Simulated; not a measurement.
# CoSi (quartet): PBE, BLYP, r2SCAN, B97M-V, PBE0 over vertical spin and charge gaps, def2-QZVPP

How well do these functionals follow the top wave-function level for CoSi (quartet) over vertical spin and charge gaps?

Computed with an electronic-structure code, Gaussian basis. Level: def2-QZVPP, all electrons in the functionals.

The runs, in order: PBE, BLYP, r2SCAN, B97M-V, PBE0, at charge 0, quartet; charge 0, doublet; charge 0, sextet; charge 1, triplet; charge 1, quintet.

## Step 1: The geometry

The geometry is a PBE0/def2-TZVP stationary point (not a proven minimum).

2 atoms, charge 0, spin multiplicity 4.

Atoms are counted from 1 here; the program's logs count them from 0.

Bond lengths: Co1–Si2 2.231 Å.

No dispersion term is added; B97M-V holds VV10 nonlocal correlation.

The geometry shown and the zero of energy belong to the point charge 0, quartet. The yardstick, UCCSD(T), and other wave-function levels (R restricted, U unrestricted, valence and pair active spaces) come from earlier runs.

## Step 2: PBE, charge 0, quartet

The input, in.yaml:

```yaml
crystal:
  periodic: [false, false, false]
  atoms:
    - {symbol: Co, position_ang: [0.000000, 0.000000, 0.000000]}
    - {symbol: Si, position_ang: [0.000000, 0.000000, 2.230600]}
basis:
  gaussian: {orbitals: "def2-QZVPP.json"}
magnetization: {spin_polarized: true, initial_magnetization: 3}
hamiltonian: {xc: {name: PBE}}
output: {orbitals: {seedname: orbitals}}
```

Command:

```console
> dft run in.yaml --threads 2 --pin off --events-out ev --progress --plain --max-ram 24576MiB --backend cuda --devices 0, --max-vram 18GiB
```

The log of the run:

```text
Functional definition: PBE
  name "PBE"
  cite "Perdew, Burke & Ernzerhof, Phys. Rev. Lett. 77, 3865 (1996) doi:10.1103/PhysRevLett.77.3865"
  parent pbe
  parameter kappa = 0.804
  parameter beta = 0.06672455060314922
  exchange = pbe_x(kappa = kappa, mu = beta*pi^2/3)
  correlation = pbe_c(beta = beta)
889 factors; their error is unknown
mean field evaluation 1: about -45473.3748 eV, gradient 9.2e1 eV
mean field evaluation 2: about -44842.8919 eV, gradient 3.0e2 eV
mean field evaluation 4: about -45452.0863 eV, gradient 1.0e2 eV
mean field evaluation 8: about -45493.4095 eV, gradient 3.8e-1 eV
mean field evaluation 16: about -45493.4099 eV, gradient 4.7e-1 eV
mean field evaluation 32: about -45493.4216 eV, gradient 1.9e-6 eV
mean field evaluation 64: about -45493.2728 eV, gradient 4.2e0 eV
mean field evaluation 96: about -45492.5645 eV, gradient 9.1e0 eV
mean field evaluation 128: about -45493.4216 eV, gradient 1.8e-3 eV
mean field evaluation 160: about -45493.3214 eV, gradient 7.8e0 eV
mean field evaluation 192: about -45493.2956 eV, gradient 7.8e-1 eV
mean field evaluation 224: about -45493.4048 eV, gradient 3.2e-1 eV
mean field -45493.42161994 eV, -1671.8524079842 hartree, gradient 3.4e-6 eV, S^2 3.850801; 18 other end points of the search recorded, 0 dependent functions left out
reference -45493.42165779 eV, -1671.8524093751 hartree; 22, 19 occupied and 148, 151 virtual orbitals, 889 factors
Total energy: -45493.42165779 eV, -1671.8524093751 hartree
```

It took 8.5 s on 1 × H100 (card shared with other runs) with 2 threads of AMD EPYC 7R13, shared host; peak host memory 0.83 GiB.

From the report: ⟨S²⟩ of the determinant 3.851 (pure quartet: 3.75).

## Step 3: PBE, charge 0, doublet

Changes to in.yaml since step 2:

```diff
@@ -7,3 +7,3 @@
   gaussian: {orbitals: "def2-QZVPP.json"}
-magnetization: {spin_polarized: true, initial_magnetization: 3}
+magnetization: {spin_polarized: true, initial_magnetization: 1}
 hamiltonian: {xc: {name: PBE}}
```

Same command.

The log of the run, shortened:

```text
Functional definition: PBE
  name "PBE"
  cite "Perdew, Burke & Ernzerhof, Phys. Rev. Lett. 77, 3865 (1996) doi:10.1103/PhysRevLett.77.3865"
  parent pbe
[...]
889 factors; their error is unknown
[...]
mean field -45493.88234198 eV, -1671.8693392069 hartree, gradient 4.9e-6 eV, S^2 1.390175; 19 other end points of the search recorded, 0 dependent functions left out
reference -45493.88237718 eV, -1671.8693405003 hartree; 21, 20 occupied and 149, 150 virtual orbitals, 889 factors
Total energy: -45493.88237718 eV, -1671.8693405003 hartree
```

It took 16 s on 1 × H100 (card shared with other runs) with 2 threads of AMD EPYC 7R13, shared host; peak host memory 0.85 GiB.

From the report: ⟨S²⟩ of the determinant 1.390 (pure doublet: 0.75). The determinant of PBE (⟨S²⟩ 1.39) is far from a pure spin state, so its energy mixes those of several spin states; that is harmless only where they are near-degenerate.

From charge 0, quartet: -0.461 eV.

## Step 4: PBE, charge 0, sextet

Changes to in.yaml since step 3:

```diff
@@ -7,3 +7,3 @@
   gaussian: {orbitals: "def2-QZVPP.json"}
-magnetization: {spin_polarized: true, initial_magnetization: 1}
+magnetization: {spin_polarized: true, initial_magnetization: 5}
 hamiltonian: {xc: {name: PBE}}
```

Launched as before.

The log of the run, shortened:

```text
Functional definition: PBE
  name "PBE"
  cite "Perdew, Burke & Ernzerhof, Phys. Rev. Lett. 77, 3865 (1996) doi:10.1103/PhysRevLett.77.3865"
  parent pbe
[...]
889 factors; their error is unknown
[...]
mean field -45492.48660297 eV, -1671.8180467444 hartree, gradient 8.9e-6 eV, S^2 8.753464; 13 other end points of the search recorded, 0 dependent functions left out
reference -45492.48664475 eV, -1671.8180482795 hartree; 23, 18 occupied and 147, 152 virtual orbitals, 889 factors
Total energy: -45492.48664475 eV, -1671.8180482795 hartree
```

Run time: 14 s. Hardware: 1 × H100 (card shared with other runs) with 2 threads of AMD EPYC 7R13, shared host; peak host memory 0.84 GiB.

From the report: ⟨S²⟩ of the determinant 8.753 (pure sextet: 8.75).

From charge 0, quartet: +0.935 eV.

## Step 5: PBE, charge 1, triplet

Changes to in.yaml since step 4:

```diff
@@ -7,3 +7,4 @@
   gaussian: {orbitals: "def2-QZVPP.json"}
-magnetization: {spin_polarized: true, initial_magnetization: 5}
+total_charge: 1
+magnetization: {spin_polarized: true, initial_magnetization: 2}
 hamiltonian: {xc: {name: PBE}}
```

The command is unchanged.

The log of the run, shortened:

```text
Functional definition: PBE
  name "PBE"
  cite "Perdew, Burke & Ernzerhof, Phys. Rev. Lett. 77, 3865 (1996) doi:10.1103/PhysRevLett.77.3865"
  parent pbe
[...]
889 factors; their error is unknown
[...]
mean field -45486.66151766 eV, -1671.6039788075 hartree, gradient 1.6e-5 eV, S^2 2.158205; 10 other end points of the search recorded, 0 dependent functions left out
reference -45486.66155809 eV, -1671.6039802931 hartree; 21, 19 occupied and 149, 151 virtual orbitals, 889 factors
Total energy: -45486.66155809 eV, -1671.6039802931 hartree
```

It took 8.5 s on 1 × H100 (card shared with other runs) with 2 threads of AMD EPYC 7R13, shared host; peak host memory 0.83 GiB.

From the report: ⟨S²⟩ of the determinant 2.158 (pure triplet: 2.00).

From charge 0, quartet: +6.760 eV.

## Step 6: PBE, charge 1, quintet

Changes to in.yaml since step 5:

```diff
@@ -8,3 +8,3 @@
 total_charge: 1
-magnetization: {spin_polarized: true, initial_magnetization: 2}
+magnetization: {spin_polarized: true, initial_magnetization: 4}
 hamiltonian: {xc: {name: PBE}}
```

Same command.

The log of the run, shortened:

```text
Functional definition: PBE
  name "PBE"
  cite "Perdew, Burke & Ernzerhof, Phys. Rev. Lett. 77, 3865 (1996) doi:10.1103/PhysRevLett.77.3865"
  parent pbe
[...]
889 factors; their error is unknown
[...]
mean field -45485.38379747 eV, -1671.5570234566 hartree, gradient 3.6e-6 eV, S^2 6.012548; 20 other end points of the search recorded, 0 dependent functions left out
reference -45485.38384023 eV, -1671.5570250279 hartree; 22, 18 occupied and 148, 152 virtual orbitals, 889 factors
Total energy: -45485.38384023 eV, -1671.5570250279 hartree
```

Run time: 17 s. Hardware: 1 × H100 (card shared with other runs) with 2 threads of AMD EPYC 7R13, shared host; peak host memory 0.83 GiB.

From the report: ⟨S²⟩ of the determinant 6.013 (pure quintet: 6.00).

From charge 0, quartet: +8.038 eV.

## Step 7: BLYP, charge 0, quartet

The input, in.yaml:

```yaml
crystal:
  periodic: [false, false, false]
  atoms:
    - {symbol: Co, position_ang: [0.000000, 0.000000, 0.000000]}
    - {symbol: Si, position_ang: [0.000000, 0.000000, 2.230600]}
basis:
  gaussian: {orbitals: "def2-QZVPP.json"}
magnetization: {spin_polarized: true, initial_magnetization: 3}
hamiltonian: {xc: {name: BLYP}}
```

Launched as before.

The log of the run, shortened:

```text
Functional definition: BLYP
  name "BLYP"
  cite "Becke, Phys. Rev. A 38, 3098 (1988) doi:10.1103/PhysRevA.38.3098"
  cite "Lee, Yang & Parr, Phys. Rev. B 37, 785 (1988) doi:10.1103/PhysRevB.37.785"
[...]
889 factors; their error is unknown
[...]
mean field -45506.25863069 eV, -1672.3241594280 hartree, gradient 4.5e-6 eV, S^2 3.830255; 16 other end points of the search recorded, 0 dependent functions left out
reference -45506.25887120 eV, -1672.3241682664 hartree; 22, 19 occupied and 148, 151 virtual orbitals, 889 factors
Total energy: -45506.25887120 eV, -1672.3241682664 hartree
```

Run time: 13 s. Hardware: 1 × H100 (card shared with other runs) with 2 threads of AMD EPYC 7R13, shared host; peak host memory 0.82 GiB.

From the report: ⟨S²⟩ of the determinant 3.830 (pure quartet: 3.75).

## Step 8: BLYP, charge 0, doublet

Changes to in.yaml since step 7:

```diff
@@ -7,3 +7,3 @@
   gaussian: {orbitals: "def2-QZVPP.json"}
-magnetization: {spin_polarized: true, initial_magnetization: 3}
+magnetization: {spin_polarized: true, initial_magnetization: 1}
 hamiltonian: {xc: {name: BLYP}}
```

Same command.

The log of the run, shortened:

```text
Functional definition: BLYP
  name "BLYP"
  cite "Becke, Phys. Rev. A 38, 3098 (1988) doi:10.1103/PhysRevA.38.3098"
  cite "Lee, Yang & Parr, Phys. Rev. B 37, 785 (1988) doi:10.1103/PhysRevB.37.785"
[...]
889 factors; their error is unknown
[...]
mean field -45506.78448426 eV, -1672.3434841903 hartree, gradient 1.3e-5 eV, S^2 1.286828; 19 other end points of the search recorded, 0 dependent functions left out
reference -45506.78472455 eV, -1672.3434930205 hartree; 21, 20 occupied and 149, 150 virtual orbitals, 889 factors
Total energy: -45506.78472455 eV, -1672.3434930205 hartree
```

Wall time 20 s (1 × H100 (card shared with other runs) with 2 threads of AMD EPYC 7R13, shared host); peak host memory 0.85 GiB.

From the report: ⟨S²⟩ of the determinant 1.287 (pure doublet: 0.75). The determinant of BLYP (⟨S²⟩ 1.29) is far from a pure spin state, so its energy mixes those of several spin states; that is harmless only where they are near-degenerate.

From charge 0, quartet: -0.526 eV.

## Step 9: BLYP, charge 0, sextet

Changes to in.yaml since step 8:

```diff
@@ -7,3 +7,3 @@
   gaussian: {orbitals: "def2-QZVPP.json"}
-magnetization: {spin_polarized: true, initial_magnetization: 1}
+magnetization: {spin_polarized: true, initial_magnetization: 5}
 hamiltonian: {xc: {name: BLYP}}
```

Same command.

The log of the run, shortened:

```text
Functional definition: BLYP
  name "BLYP"
  cite "Becke, Phys. Rev. A 38, 3098 (1988) doi:10.1103/PhysRevA.38.3098"
  cite "Lee, Yang & Parr, Phys. Rev. B 37, 785 (1988) doi:10.1103/PhysRevB.37.785"
[...]
889 factors; their error is unknown
[...]
mean field -45505.14435740 eV, -1672.2832106398 hartree, gradient 1.8e-6 eV, S^2 8.754176; 15 other end points of the search recorded, 0 dependent functions left out
reference -45505.14460012 eV, -1672.2832195595 hartree; 23, 18 occupied and 147, 152 virtual orbitals, 889 factors
Total energy: -45505.14460012 eV, -1672.2832195595 hartree
```

Wall time 11 s (1 × H100 (card shared with other runs) with 2 threads of AMD EPYC 7R13, shared host); peak host memory 0.83 GiB.

From the report: ⟨S²⟩ of the determinant 8.754 (pure sextet: 8.75).

From charge 0, quartet: +1.114 eV.

## Step 10: BLYP, charge 1, triplet

Changes to in.yaml since step 9:

```diff
@@ -7,3 +7,4 @@
   gaussian: {orbitals: "def2-QZVPP.json"}
-magnetization: {spin_polarized: true, initial_magnetization: 5}
+total_charge: 1
+magnetization: {spin_polarized: true, initial_magnetization: 2}
 hamiltonian: {xc: {name: BLYP}}
```

Launched as before.

The log of the run, shortened:

```text
Functional definition: BLYP
  name "BLYP"
  cite "Becke, Phys. Rev. A 38, 3098 (1988) doi:10.1103/PhysRevA.38.3098"
  cite "Lee, Yang & Parr, Phys. Rev. B 37, 785 (1988) doi:10.1103/PhysRevB.37.785"
[...]
889 factors; their error is unknown
[...]
mean field -45499.65725358 eV, -1672.0815632935 hartree, gradient 7.9e-6 eV, S^2 2.129455; 9 other end points of the search recorded, 0 dependent functions left out
reference -45499.65751700 eV, -1672.0815729743 hartree; 21, 19 occupied and 149, 151 virtual orbitals, 889 factors
Total energy: -45499.65751700 eV, -1672.0815729743 hartree
```

Wall time 10 s (1 × H100 (card shared with other runs) with 2 threads of AMD EPYC 7R13, shared host); peak host memory 0.81 GiB.

From the report: ⟨S²⟩ of the determinant 2.129 (pure triplet: 2.00).

From charge 0, quartet: +6.601 eV.

## Step 11: BLYP, charge 1, quintet

Changes to in.yaml since step 10:

```diff
@@ -8,3 +8,3 @@
 total_charge: 1
-magnetization: {spin_polarized: true, initial_magnetization: 2}
+magnetization: {spin_polarized: true, initial_magnetization: 4}
 hamiltonian: {xc: {name: BLYP}}
```

Same command.

The log of the run, shortened:

```text
Functional definition: BLYP
  name "BLYP"
  cite "Becke, Phys. Rev. A 38, 3098 (1988) doi:10.1103/PhysRevA.38.3098"
  cite "Lee, Yang & Parr, Phys. Rev. B 37, 785 (1988) doi:10.1103/PhysRevB.37.785"
[...]
889 factors; their error is unknown
[...]
mean field -45498.28100700 eV, -1672.0309871646 hartree, gradient 4.8e-6 eV, S^2 6.012117; 20 other end points of the search recorded, 0 dependent functions left out
reference -45498.28127026 eV, -1672.0309968394 hartree; 22, 18 occupied and 148, 152 virtual orbitals, 889 factors
Total energy: -45498.28127026 eV, -1672.0309968394 hartree
```

It took 18 s on 1 × H100 (card shared with other runs) with 2 threads of AMD EPYC 7R13, shared host; peak host memory 0.82 GiB.

From the report: ⟨S²⟩ of the determinant 6.012 (pure quintet: 6.00).

From charge 0, quartet: +7.978 eV.

## Step 12: r2SCAN, charge 0, quartet

The input, in.yaml:

```yaml
crystal:
  periodic: [false, false, false]
  atoms:
    - {symbol: Co, position_ang: [0.000000, 0.000000, 0.000000]}
    - {symbol: Si, position_ang: [0.000000, 0.000000, 2.230600]}
basis:
  gaussian: {orbitals: "def2-QZVPP.json"}
magnetization: {spin_polarized: true, initial_magnetization: 3}
hamiltonian: {xc: {name: r2SCAN}}
```

Launched as before.

The log of the run, shortened:

```text
Functional definition: r2SCAN
  name "r2SCAN"
  cite "Furness, Kaplan, Ning, Perdew & Sun, J. Phys. Chem. Lett. 11, 8208 (2020) doi:10.1021/acs.jpclett.0c02405"
  cite "Furness, Kaplan, Ning, Perdew & Sun, J. Phys. Chem. Lett. 11, 9248 (2020) doi:10.1021/acs.jpclett.0c03077"
  parent r2scan
[...]
889 factors; their error is unknown
[...]
mean field -45502.30985490 eV, -1672.1790445942 hartree, gradient 9.3e-6 eV, S^2 3.997006; 11 other end points of the search recorded, 0 dependent functions left out
reference -45502.30987586 eV, -1672.1790453644 hartree; 22, 19 occupied and 148, 151 virtual orbitals, 889 factors
Total energy: -45502.30987586 eV, -1672.1790453644 hartree
```

It took 10 s on 1 × H100 (card shared with other runs) with 2 threads of AMD EPYC 7R13, shared host; peak host memory 0.83 GiB.

From the report: ⟨S²⟩ of the determinant 3.997 (pure quartet: 3.75).

## Step 13: r2SCAN, charge 0, doublet

Changes to in.yaml since step 12:

```diff
@@ -7,3 +7,3 @@
   gaussian: {orbitals: "def2-QZVPP.json"}
-magnetization: {spin_polarized: true, initial_magnetization: 3}
+magnetization: {spin_polarized: true, initial_magnetization: 1}
 hamiltonian: {xc: {name: r2SCAN}}
```

Launched as before.

The log of the run, shortened:

```text
Functional definition: r2SCAN
  name "r2SCAN"
  cite "Furness, Kaplan, Ning, Perdew & Sun, J. Phys. Chem. Lett. 11, 8208 (2020) doi:10.1021/acs.jpclett.0c02405"
  cite "Furness, Kaplan, Ning, Perdew & Sun, J. Phys. Chem. Lett. 11, 9248 (2020) doi:10.1021/acs.jpclett.0c03077"
  parent r2scan
[...]
889 factors; their error is unknown
[...]
mean field -45502.58592173 eV, -1672.1891898631 hartree, gradient 5.9e-6 eV, S^2 1.799680; 18 other end points of the search recorded, 0 dependent functions left out
reference -45502.58594195 eV, -1672.1891906063 hartree; 21, 20 occupied and 149, 150 virtual orbitals, 889 factors
Total energy: -45502.58594195 eV, -1672.1891906063 hartree
```

It took 19 s on 1 × H100 (card shared with other runs) with 2 threads of AMD EPYC 7R13, shared host; peak host memory 0.85 GiB.

From the report: ⟨S²⟩ of the determinant 1.800 (pure doublet: 0.75). The determinant of r2SCAN (⟨S²⟩ 1.80) is far from a pure spin state, so its energy mixes those of several spin states; that is harmless only where they are near-degenerate.

From charge 0, quartet: -0.276 eV.

## Step 14: r2SCAN, charge 0, sextet

Changes to in.yaml since step 13:

```diff
@@ -7,3 +7,3 @@
   gaussian: {orbitals: "def2-QZVPP.json"}
-magnetization: {spin_polarized: true, initial_magnetization: 1}
+magnetization: {spin_polarized: true, initial_magnetization: 5}
 hamiltonian: {xc: {name: r2SCAN}}
```

Same command.

The log of the run, shortened:

```text
Functional definition: r2SCAN
  name "r2SCAN"
  cite "Furness, Kaplan, Ning, Perdew & Sun, J. Phys. Chem. Lett. 11, 8208 (2020) doi:10.1021/acs.jpclett.0c02405"
  cite "Furness, Kaplan, Ning, Perdew & Sun, J. Phys. Chem. Lett. 11, 9248 (2020) doi:10.1021/acs.jpclett.0c03077"
  parent r2scan
[...]
889 factors; their error is unknown
[...]
mean field -45501.70849426 eV, -1672.1569449982 hartree, gradient 2.3e-6 eV, S^2 8.756620; 16 other end points of the search recorded, 0 dependent functions left out
reference -45501.70851549 eV, -1672.1569457783 hartree; 23, 18 occupied and 147, 152 virtual orbitals, 889 factors
Total energy: -45501.70851549 eV, -1672.1569457783 hartree
```

It took 16 s on 1 × H100 (card shared with other runs) with 2 threads of AMD EPYC 7R13, shared host; peak host memory 0.84 GiB.

From the report: ⟨S²⟩ of the determinant 8.757 (pure sextet: 8.75).

From charge 0, quartet: +0.601 eV.

## Step 15: r2SCAN, charge 1, triplet

Changes to in.yaml since step 14:

```diff
@@ -7,3 +7,4 @@
   gaussian: {orbitals: "def2-QZVPP.json"}
-magnetization: {spin_polarized: true, initial_magnetization: 5}
+total_charge: 1
+magnetization: {spin_polarized: true, initial_magnetization: 2}
 hamiltonian: {xc: {name: r2SCAN}}
```

The command is unchanged.

The log of the run, shortened:

```text
Functional definition: r2SCAN
  name "r2SCAN"
  cite "Furness, Kaplan, Ning, Perdew & Sun, J. Phys. Chem. Lett. 11, 8208 (2020) doi:10.1021/acs.jpclett.0c02405"
  cite "Furness, Kaplan, Ning, Perdew & Sun, J. Phys. Chem. Lett. 11, 9248 (2020) doi:10.1021/acs.jpclett.0c03077"
  parent r2scan
[...]
889 factors; their error is unknown
[...]
mean field -45495.36599444 eV, -1671.9238624292 hartree, gradient 2.1e-6 eV, S^2 2.251577; 12 other end points of the search recorded, 0 dependent functions left out
reference -45495.36601118 eV, -1671.9238630443 hartree; 21, 19 occupied and 149, 151 virtual orbitals, 889 factors
Total energy: -45495.36601118 eV, -1671.9238630443 hartree
```

It took 12 s on 1 × H100 (card shared with other runs) with 2 threads of AMD EPYC 7R13, shared host; peak host memory 0.83 GiB.

From the report: ⟨S²⟩ of the determinant 2.252 (pure triplet: 2.00).

From charge 0, quartet: +6.944 eV.

## Step 16: r2SCAN, charge 1, quintet

Changes to in.yaml since step 15:

```diff
@@ -8,3 +8,3 @@
 total_charge: 1
-magnetization: {spin_polarized: true, initial_magnetization: 2}
+magnetization: {spin_polarized: true, initial_magnetization: 4}
 hamiltonian: {xc: {name: r2SCAN}}
```

Launched as before.

The log of the run, shortened:

```text
Functional definition: r2SCAN
  name "r2SCAN"
  cite "Furness, Kaplan, Ning, Perdew & Sun, J. Phys. Chem. Lett. 11, 8208 (2020) doi:10.1021/acs.jpclett.0c02405"
  cite "Furness, Kaplan, Ning, Perdew & Sun, J. Phys. Chem. Lett. 11, 9248 (2020) doi:10.1021/acs.jpclett.0c03077"
  parent r2scan
[...]
889 factors; their error is unknown
[...]
mean field -45494.57302360 eV, -1671.8947212882 hartree, gradient 1.0e-6 eV, S^2 6.025547; 13 other end points of the search recorded, 0 dependent functions left out
reference -45494.57304059 eV, -1671.8947219125 hartree; 22, 18 occupied and 148, 152 virtual orbitals, 889 factors
Total energy: -45494.57304059 eV, -1671.8947219125 hartree
```

Run time: 17 s. Hardware: 1 × H100 (card shared with other runs) with 2 threads of AMD EPYC 7R13, shared host; peak host memory 0.83 GiB.

From the report: ⟨S²⟩ of the determinant 6.026 (pure quintet: 6.00).

From charge 0, quartet: +7.737 eV.

## Step 17: B97M-V, charge 0, quartet

The input, in.yaml:

```yaml
crystal:
  periodic: [false, false, false]
  atoms:
    - {symbol: Co, position_ang: [0.000000, 0.000000, 0.000000]}
    - {symbol: Si, position_ang: [0.000000, 0.000000, 2.230600]}
basis:
  gaussian: {orbitals: "def2-QZVPP.json"}
magnetization: {spin_polarized: true, initial_magnetization: 3}
hamiltonian: {xc: {name: B97M-V}}
```

The command is unchanged.

The log of the run, shortened:

```text
Functional definition: B97M-V
  name "B97M-V"
  cite "Mardirossian & Head-Gordon, J. Chem. Phys. 142, 074111 (2015) doi:10.1063/1.4907719"
  cite "Becke, J. Chem. Phys. 107, 8554 (1997) doi:10.1063/1.475007"
  cite "Vydrov & Van Voorhis, J. Chem. Phys. 133, 244103 (2010) doi:10.1063/1.3521275"
  # Of w^i u^j: cxij and so on, Table III.
[...]
  gx(w, u) = cx00 + cx01*u + cx02*u^2 + (cx10 + cx11*u)*w
  gss(w, u) = css00 + css02*u^2 + css10*w + (css32*w^3 + css42*w^4)*u^2
  gos(w, u) = cos00 + cos01*u + cos03*u^3 + cos10*w + cos32*w^3*u^2
[...]
      + integral(e_c_pw_mod_opposite_spin*gos(b97_w_opposite, b97_u_opposite)) + vv10(b, c)
889 factors; their error is unknown
[...]
mean field -45493.14422717 eV, -1671.8422139879 hartree, gradient 3.1e-6 eV, S^2 3.886621; 10 other end points of the search recorded, 0 dependent functions left out
reference -45493.14428193 eV, -1671.8422160003 hartree; 22, 19 occupied and 148, 151 virtual orbitals, 889 factors
Total energy: -45493.14428193 eV, -1671.8422160003 hartree
```

It took 18 s on 1 × H100 (card shared with other runs) with 2 threads of AMD EPYC 7R13, shared host; peak host memory 0.89 GiB.

From the report: ⟨S²⟩ of the determinant 3.887 (pure quartet: 3.75).

(Part 1 of 2 ends here.)
